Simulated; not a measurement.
# BaZnCO3F2: the cell at several levels of theory, part 2 of 2

Plane waves.

## Step 3: Relaxing with r2SCAN

The cell of step 2 is the starting point.

Input file input.yaml:

```yaml
crystal:
  lattice:
    - [4.9031043802, 0.0, 0.0]
    - [-2.4515521901, 4.2462129507, 0.0]
    - [0.0, 0.0, 10.1234044774]
  atoms:
    - { symbol: Ba, position: [0.0, 0.0, 0.0] }
    - { symbol: Ba, position: [0.0, 0.0, 0.5] }
    - { symbol: Zn, position: [0.3333333333, 0.6666666667, 0.25] }
    - { symbol: Zn, position: [0.6666666667, 0.3333333333, 0.75] }
    - { symbol: C, position: [0.6666666667, 0.3333333333, 0.25] }
    - { symbol: C, position: [0.3333333333, 0.6666666667, 0.75] }
    - { symbol: O, position: [0.6209595161, 0.7242210094, 0.75] }
    - { symbol: O, position: [0.8967385067, 0.6209595161, 0.25] }
    - { symbol: O, position: [0.1032614933, 0.3790404839, 0.75] }
    - { symbol: O, position: [0.3790404839, 0.2757789906, 0.25] }
    - { symbol: O, position: [0.2757789906, 0.8967385067, 0.75] }
    - { symbol: O, position: [0.7242210094, 0.1032614933, 0.25] }
    - { symbol: F, position: [0.6666666667, 0.3333333333, 0.9520023188] }
    - { symbol: F, position: [0.3333333333, 0.6666666667, 0.4520023188] }
    - { symbol: F, position: [0.6666666667, 0.3333333333, 0.5479976812] }
    - { symbol: F, position: [0.3333333333, 0.6666666667, 0.0479976812] }
kpoints:
  mp_grid: { grid: [6, 6, 2] }
hamiltonian:
  xc: r2scan
scf:
  occupations: { method: fermi_dirac, width: 0.02 }
relax:
  f_tol: 0.005
  cell: {}
```

Log:

```text
Engine: dft, x86_64-unknown-linux-gnu
Pseudopotentials: kind: paw
Pseudopotential: Ba, paw, valence charge 10, recommended cutoff 500 eV (meta_gga), Ba.paw
Pseudopotential: Zn, paw, valence charge 12, recommended cutoff 500 eV (meta_gga), Zn.paw
Pseudopotential: C, paw, valence charge 4, recommended cutoff 500 eV (meta_gga), C.paw
Pseudopotential: O, paw, valence charge 6, recommended cutoff 500 eV (meta_gga), O.paw
Pseudopotential: F, paw, valence charge 7, recommended cutoff 500 eV (meta_gga), F.paw
Functional definition: r2SCAN
  parameter k0 = 0.174
  parameter k1 = 0.065
  parameter a1 = 4.9479
  exchange = r2scan_x(k0 = k0, k1 = k1, a1 = a1)
  correlation = r2scan_c
Crystal: 16 atoms, lattice volume = 210.765 Å³
Basis set: ecut = 500 eV, 5299 PW (Γ), exchange–correlation on 144×144×300 points (64 copies of the dense FFT grid, shifted against one another)
Bands: 74, of which v1, the nominal top of the filled ones, is band 58 counted from 1 (57 counted from 0)
Symmetry: 12 space group operations
Space group: P63/m (ITA 176), of the structure as read, at distance tolerance 6.0e-5 Å
k-points: 16 of 72
Non-local potential: Ba, projectors of the file, l = 0: 3, l = 1: 2, l = 2: 2, l = 3: 2
Non-local potential: Zn, projectors of the file, l = 0: 2, l = 1: 2, l = 2: 3, l = 3: 1
Non-local potential: C, projectors of the file, l = 0: 2, l = 1: 2, l = 2: 1
Non-local potential: O, projectors of the file, l = 0: 2, l = 1: 2, l = 2: 1
Non-local potential: F, projectors of the file, l = 0: 2, l = 1: 2, l = 2: 1
PAW form: soft (Blöchl's): semilocal exchange-correlation on the pseudo side does not see the compensation charge
PAW frozen core: Ba, regenerated for the run's functional (the file was generated under x = pbe(κ = 0.804, μ = 0.2195149727645171), c = pbe(β = 0.06672455060314922))
PAW frozen core: Zn, regenerated for the run's functional (the file was generated under x = pbe(κ = 0.804, μ = 0.2195149727645171), c = pbe(β = 0.06672455060314922))
PAW frozen core: C, regenerated for the run's functional (the file was generated under x = pbe(κ = 0.804, μ = 0.2195149727645171), c = pbe(β = 0.06672455060314922))
PAW frozen core: O, regenerated for the run's functional (the file was generated under x = pbe(κ = 0.804, μ = 0.2195149727645171), c = pbe(β = 0.06672455060314922))
PAW frozen core: F, regenerated for the run's functional (the file was generated under x = pbe(κ = 0.804, μ = 0.2195149727645171), c = pbe(β = 0.06672455060314922))
PAW one-centre angular grid: Ba, 302 points (default); XC on 160 Gauss nodes
PAW one-centre angular grid: Zn, 590 points (default); XC on 261 of its mesh's 2673 points in the sphere
PAW one-centre angular grid: C, 302 points (default); XC on 239 of its mesh's 2573 points in the sphere
PAW one-centre angular grid: O, 302 points (default); XC on 160 Gauss nodes
PAW one-centre angular grid: F, 302 points (default); XC on 160 Gauss nodes
Initial density: superposition of atomic densities (neutral atoms: chi_scale 0, normalization atom), corrected by the library's trained network
Initial wavefunctions: pseudopotential atomic-orbital guess
Functional: x = r2scan, c = r2scan; τ floored in thin density (d = 2e-4 eV/Å³)
SCF iter   1: F=—  HF=-25747.751977 eV  |F-HF|=—  |Δ(HF+E_count)|=         —  Δρ=1.21e-2  dr2=2.12e-1  dr2_τ=1.06e0  ethr=1.77e-3  ⟨swp⟩=7.5  Hψ=5678  notcnv=0  defer=34
preconditioner: auto → Resta (q_TF=auto, 2.470 Å⁻¹)  ε∞=3.8  [insulator: Δε(μ)=5.554 eV  Ē_g=16.431 eV  σ=0.020 eV  W_gap=1.00  n_scr=48 (ndim 8)  ℏωp=27.5 eV  f_vac=0.014  D(μ)=0.00/eV (n_scr^D=0)  ε∞_Penn≈3.8]
SCF iter   2: F=—  HF=-25747.979133 eV  |F-HF|=—  |Δ(HF+E_count)|=   2.27e-1  Δρ=4.43e-3  dr2=2.00e-2  dr2_τ=4.27e-3  ethr=1.83e-4  ⟨swp⟩=2.9  Hψ=2357  notcnv=0  defer=173
SCF iter   3: F=—  HF=-25747.974176 eV  |F-HF|=—  |Δ(HF+E_count)|=   4.96e-3  Δρ=2.72e-3  dr2=7.46e-3  dr2_τ=5.68e-4  ethr=1.72e-5  ⟨swp⟩=2.3  Hψ=1740  notcnv=0  defer=61
automatic band count: iteration 3 solves 67 bands in place of 74: the levels show a gap, and the empty bands left out lie too high to hold charge; the band table lists the bands solved (type scf.n_extra_bands for more)
SCF iter   4: F=—  HF=-25747.972232 eV  |F-HF|=—  |Δ(HF+E_count)|=   1.94e-3  Δρ=4.77e-4  dr2=5.52e-4  dr2_τ=9.92e-5  ethr=6.43e-6  ⟨swp⟩=2.4  Hψ=2040  notcnv=0  defer=61
SCF iter   5: F=—  HF=-25747.972136 eV  |F-HF|=—  |Δ(HF+E_count)|=   9.60e-5  Δρ=2.23e-4  dr2=7.59e-5  dr2_τ=1.01e-5  ethr=4.76e-7  ⟨swp⟩=2.9  Hψ=2166  notcnv=0  defer=61
SCF iter   6: F=—  HF=-25747.972301 eV  |F-HF|=—  |Δ(HF+E_count)|=   1.65e-4  Δρ=6.95e-5  dr2=1.02e-5  dr2_τ=1.04e-6  ethr=6.54e-8  ⟨swp⟩=2.0  Hψ=1923  notcnv=0  defer=61
SCF iter   7: F=—  HF=-25747.972302 eV  |F-HF|=—  |Δ(HF+E_count)|=   9.26e-7  Δρ=3.94e-5  dr2=2.22e-6  dr2_τ=3.20e-7  ethr=8.81e-9  ⟨swp⟩=2.0  Hψ=1903  notcnv=0  defer=61
SCF iter   8: F=-25747.972302 eV  HF=-25747.972302 eV  |F-HF|=4.30e-8  |Δ(HF+E_count)|=   2.54e-7  Δρ=6.58e-6  dr2=9.95e-8  dr2_τ=8.76e-9  ethr=8.62e-11  ⟨swp⟩=3.8  Hψ=5022  notcnv=0
SCF 1 converged in 8 iterations: F = -25747.972302 eV  dr2 = 9.95e-8
relax step   1: F+E_penalty+E_count = -25747.97230197 eV  Δ(F+E_penalty+E_count) = +0.000e0 eV  max|allowed force component| = 4.371e-1 eV/Å  Δτ_max = 0.0000 Å  P = -4.337 GPa  Ω = 210.765 Å³  (8 SCF iters, dr2 threshold 1.00e-7 eV, accepted)
[... from here on, the SCF cycles and remarks between the steps are left out ...]
relax step   2: F+E_penalty+E_count = -25748.04423945 eV  Δ(F+E_penalty+E_count) = -7.194e-2 eV  max|allowed force component| = 3.073e-1 eV/Å  Δτ_max = 0.0839 Å  P = +1.121 GPa  Ω = 193.712 Å³  energy of the carried Pulay correction = +1.046e-2 eV  (8 SCF iters, dr2 threshold 1.60e-6 eV, accepted)
relax step   3: F+E_penalty+E_count = -25748.10153339 eV  Δ(F+E_penalty+E_count) = -5.729e-2 eV  max|allowed force component| = 1.156e-1 eV/Å  Δτ_max = 0.0598 Å  P = -0.647 GPa  Ω = 200.965 Å³  energy of the carried Pulay correction = +5.903e-3 eV  (7 SCF iters, dr2 threshold 1.60e-6 eV, accepted)
relax step   4: F+E_penalty+E_count = -25748.10512350 eV  Δ(F+E_penalty+E_count) = -3.590e-3 eV  max|allowed force component| = 3.973e-2 eV/Å  Δτ_max = 0.0022 Å  P = -0.200 GPa  Ω = 200.334 Å³  energy of the carried Pulay correction = +6.293e-3 eV  (5 SCF iters, dr2 threshold 1.40e-6 eV, accepted)
relax step   5: F+E_penalty+E_count = -25748.10604829 eV  Δ(F+E_penalty+E_count) = -9.248e-4 eV  max|allowed force component| = 8.266e-3 eV/Å  Δτ_max = 0.0030 Å  P = +0.026 GPa  Ω = 200.016 Å³  energy of the carried Pulay correction = +6.490e-3 eV  (6 SCF iters, dr2 threshold 2.29e-7 eV, accepted)
relax step   6: F+E_penalty+E_count = -25748.10604406 eV  Δ(F+E_penalty+E_count) = +4.233e-6 eV  max|allowed force component| = 3.939e-3 eV/Å  Δτ_max = 0.0006 Å  P = +0.003 GPa  Ω = 200.047 Å³  energy of the carried Pulay correction = +6.471e-3 eV  (5 SCF iters, dr2 threshold 4.27e-9 eV, accepted)
relax step   7: F+E_penalty+E_count = -25748.09874692 eV  Δ(F+E_penalty+E_count) = +7.297e-3 eV  max|allowed force component| = 4.439e-3 eV/Å  Δτ_max = 0.0000 Å  P = +0.027 GPa  Ω = 200.047 Å³  stress off target by 3.08e-2 GPa  SCF on the basis re-selected at this cell (its energy is not comparable with the rows above)  (7 SCF iters)
basis re-selected at this cell: Δ(F+E_penalty+E_count) = +7.297e-3 eV, ΔP = +0.024 GPa vs the last step (what re-selecting the basis moved, of the pressure what is left beyond the Pulay correction that the steps carried, after the strain that the cell walked since its last selection, with what the two solves' SCF thresholds leave and, on support functions, any second-order correction that the steps lacked; it is no measure of the basis error at this ecutwfc). The dense FFT grid was sized anew with the basis: this SCF ran on 36×36×72 points, the steps before it on 36×36×75, so part of this shift can come from that change (see relax.cell in the input reference). This SCF's stress stands 3.08e-2 GPa from its target on what of the cell is left free (relax.cell.stress_tol is 5.00e-2 GPa) and its largest allowed force component is 4.44e-3 eV/Å (relax.f_tol is 5.00e-3 eV/Å): within both
SCF converged after 7 iterations
Free energy (F): -25748.098747 eV
Harris-Foulkes:  -25748.098747 eV  (|F-HF|=5.09e-11)
Internal energy: -25748.098747 eV  (E = F + TS)
E sigma→0 (E₀):  -25748.098747 eV
Fermi energy:    8.403837 eV
--- Per-component energies (eV) ---
  E_band       = -274.055226
  E_kinetic    = 2675.591875
  E_local      = -9269.602064  (includes V_loc(G=0)·N_el)
  E_nonlocal   = 1993.734883
  E_hartree    = 3641.960215
  E_xc         = -1411.896408
  E_vxc        = -1630.935471  (∫ρ·V_xc dr)
  E_paw        = -16192.909269  (= ΣΔE_a)
  E_vpaw       = -1430.397808  (= ΣTr[D̂ρ^β])
  E_aug_tail   = 0.010221  (compensation charges beyond the density's cutoff)
  E_vtau       = 103.622791  (kinetic-family band-sum trace: ∫τ·v_τ [+ j·A + Jᵃ·Aᵃ] dr)
  E_ewald      = -7184.397034
  E_core_change = -0.591165  (= ΣΔE_core)
  E_smearing   = -0.000000  (= −TS)
  E_closure    = -0.000000  (closes the sum)
  Σ components = -25748.098747   (vs F -25748.098747, Δ=0.00e0)
--- Forces (eV/Å), atoms counted from 1 ---
  atom   1  Ba    -0.00000000     0.00000000     0.00000000
  atom   2  Ba     0.00000000    -0.00000000    -0.00000000
  atom   3  Zn     0.00000000    -0.00000000     0.00000000
  atom   4  Zn    -0.00000000     0.00000000     0.00000000
  atom   5  C     -0.00000000    -0.00000000     0.00000000
  atom   6  C      0.00000000     0.00000000     0.00000000
  atom   7  O      0.00417039    -0.00165486     0.00000000
  atom   8  O      0.00351834     0.00278423     0.00000000
  atom   9  O     -0.00351834    -0.00278423     0.00000000
  atom  10  O     -0.00417039     0.00165486     0.00000000
  atom  11  O     -0.00065204     0.00443909     0.00000000
  atom  12  O      0.00065204    -0.00443909     0.00000000
  atom  13  F      0.00000000    -0.00000000     0.00086030
  atom  14  F     -0.00000000     0.00000000     0.00086030
  atom  15  F      0.00000000    -0.00000000    -0.00086030
  atom  16  F     -0.00000000     0.00000000    -0.00086030
  max |Σ_I F_I| component: 4.31e-17 eV/Å
--- Stress (GPa, compression-positive) ---
        0.025085       0.000000       0.000000
       -0.000000       0.025085       0.000000
        0.000000       0.000000       0.030782
  P = ⅓ Tr σ = 0.0270 GPa (0.270 kbar)
--- Band table (eV; the first three rows and the last of 16) ---
  k-point 0: bands = ["-19.7231", "-19.6843", "-17.5364", "-17.4983", "-16.4117", "-16.4032", "-16.3186", "-16.2825", "-14.1414", "-14.1414", "-14.1383", "-14.1383", "-5.0312", "-4.6479", "-4.4386", "-4.4386", "-4.4355", "-4.4355", "-3.2795", "-2.4863", "-1.1064", "-1.1064", "-0.9648", "-0.9648", "-0.2286", "-0.1103", "0.8905", "0.8981", "1.2720", "1.2720", "1.4848", "1.4848", "1.5107", "1.5107", "1.5197", "1.5197", "2.6226", "2.6226", "2.7480", "2.9717", "3.0338", "3.0397", "3.0397", "3.0988", "3.6938", "3.6938", "4.0760", "4.0760", "4.0822", "4.0822", "4.3025", "4.3025", "4.3149", "4.3149", "4.4510", "4.4510", "5.3767", "5.4642", "11.2582", "11.6422", "12.1397", "12.6780", "13.9191", "13.9191", "13.9643", "14.1622", "14.3066", "14.3066", "15.1967", "15.1967", "15.4819", "15.4819", "16.2883", "16.4808"]
[... 3 lines left out ...]
--- Relaxed structure (6 steps of the walk, 6 accepted, 1 SCFs on fresh bases) ---
  F+E_penalty+E_count = -25748.09874692 eV   max|allowed force component| = 4.439e-3 eV/Å   (the final SCF, on the basis selected at the relaxed cell)
  cell:  # Å, volume = 200.0471 Å³
    - [4.8519740907641475, 1.34037762416257e-18, 0.0]
    - [-2.4259870453820738, 4.201932821105657, 0.0]
    - [0.0, 0.0, 9.812160482908892]
  atoms:
    - { symbol: Ba, position: [1.6158877519752326e-20, 7.101474483851397e-20, 4.317411220296038e-20] }
    - { symbol: Ba, position: [1.6158877519752133e-20, 7.101474483851344e-20, 0.49999999999999994] }
    - { symbol: Zn, position: [0.33333333333333326, 0.6666666666666665, 0.24999999999999997] }
    - { symbol: Zn, position: [0.6666666666666666, 0.33333333333333326, 0.7499999999999999] }
    - { symbol: C, position: [0.6666666666666666, 0.33333333333333326, 0.24999999999999997] }
    - { symbol: C, position: [0.33333333333333326, 0.6666666666666665, 0.7499999999999999] }
    - { symbol: O, position: [0.6223363473362432, 0.7259614058499623, 0.7499999999999999] }
    - { symbol: O, position: [0.8963749414862809, 0.6223363473362432, 0.24999999999999997] }
    - { symbol: O, position: [0.10362505851371907, 0.37766365266375673, 0.7499999999999999] }
    - { symbol: O, position: [0.3776636526637568, 0.2740385941500377, 0.24999999999999997] }
    - { symbol: O, position: [0.2740385941500376, 0.8963749414862808, 0.7499999999999999] }
    - { symbol: O, position: [0.7259614058499623, 0.10362505851371906, 0.24999999999999997] }
    - { symbol: F, position: [0.6666666666666666, 0.33333333333333326, 0.954310889442322] }
    - { symbol: F, position: [0.33333333333333326, 0.6666666666666665, 0.4543108894423222] }
    - { symbol: F, position: [0.6666666666666666, 0.33333333333333326, 0.5456891105576779] }
    - { symbol: F, position: [0.33333333333333326, 0.6666666666666665, 0.04568911055767791] }
```

Wall time 9.8 s (1 × NVIDIA H100 80GB HBM3 with 2 threads of AMD EPYC 7R13 (Zen 3), shared host); peak host memory 1.4 GiB.

Step by step:

```tsv
step	energy change (meV/atom)	largest force (eV/Å)	pressure (GPa)	volume (Å³/atom)
1	0.0	0.4371	-4.34	13.173
2	-4.5	0.3073	1.12	12.107
3	-8.1	0.1156	-0.65	12.560
4	-8.3	0.0397	-0.20	12.521
5	-8.4	0.0083	0.03	12.501
6	-8.4	0.0039	0.00	12.503
7	-7.9	0.0044	0.03	12.503
```

Step 7 solves the same cell on a plane-wave basis chosen anew, so the energy can jump there without a move.

The table lists every geometry solved, with passes on a fresh basis, whose energies don't compare exactly with the rows above.

```
                       before   after   change
                a (Å)   4.903   4.852  -1.04 %
                c (Å)  10.123   9.812  -3.07 %
     volume (Å³/atom)  13.173  12.503  -5.09 %
shortest distance (Å)   1.292   1.283  -0.75 %
          space group  P6_3/m  P6_3/m     same
```

## Step 4: Results

This closing draws on all 2 parts.

```
 level  a (Å)   c (Å)  volume (Å³/atom)  space group  SCF geometries
   PBE  4.903  10.123            13.173       P6_3/m               8
r2SCAN  4.852   9.812            12.503       P6_3/m               7
```

**Reading.** From the start to the first minimum the volume moved by -0.8 %. r2SCAN gives the smallest cell and PBE the largest; they differ by 5.4 % in volume, a mean of 1.8 % in length.
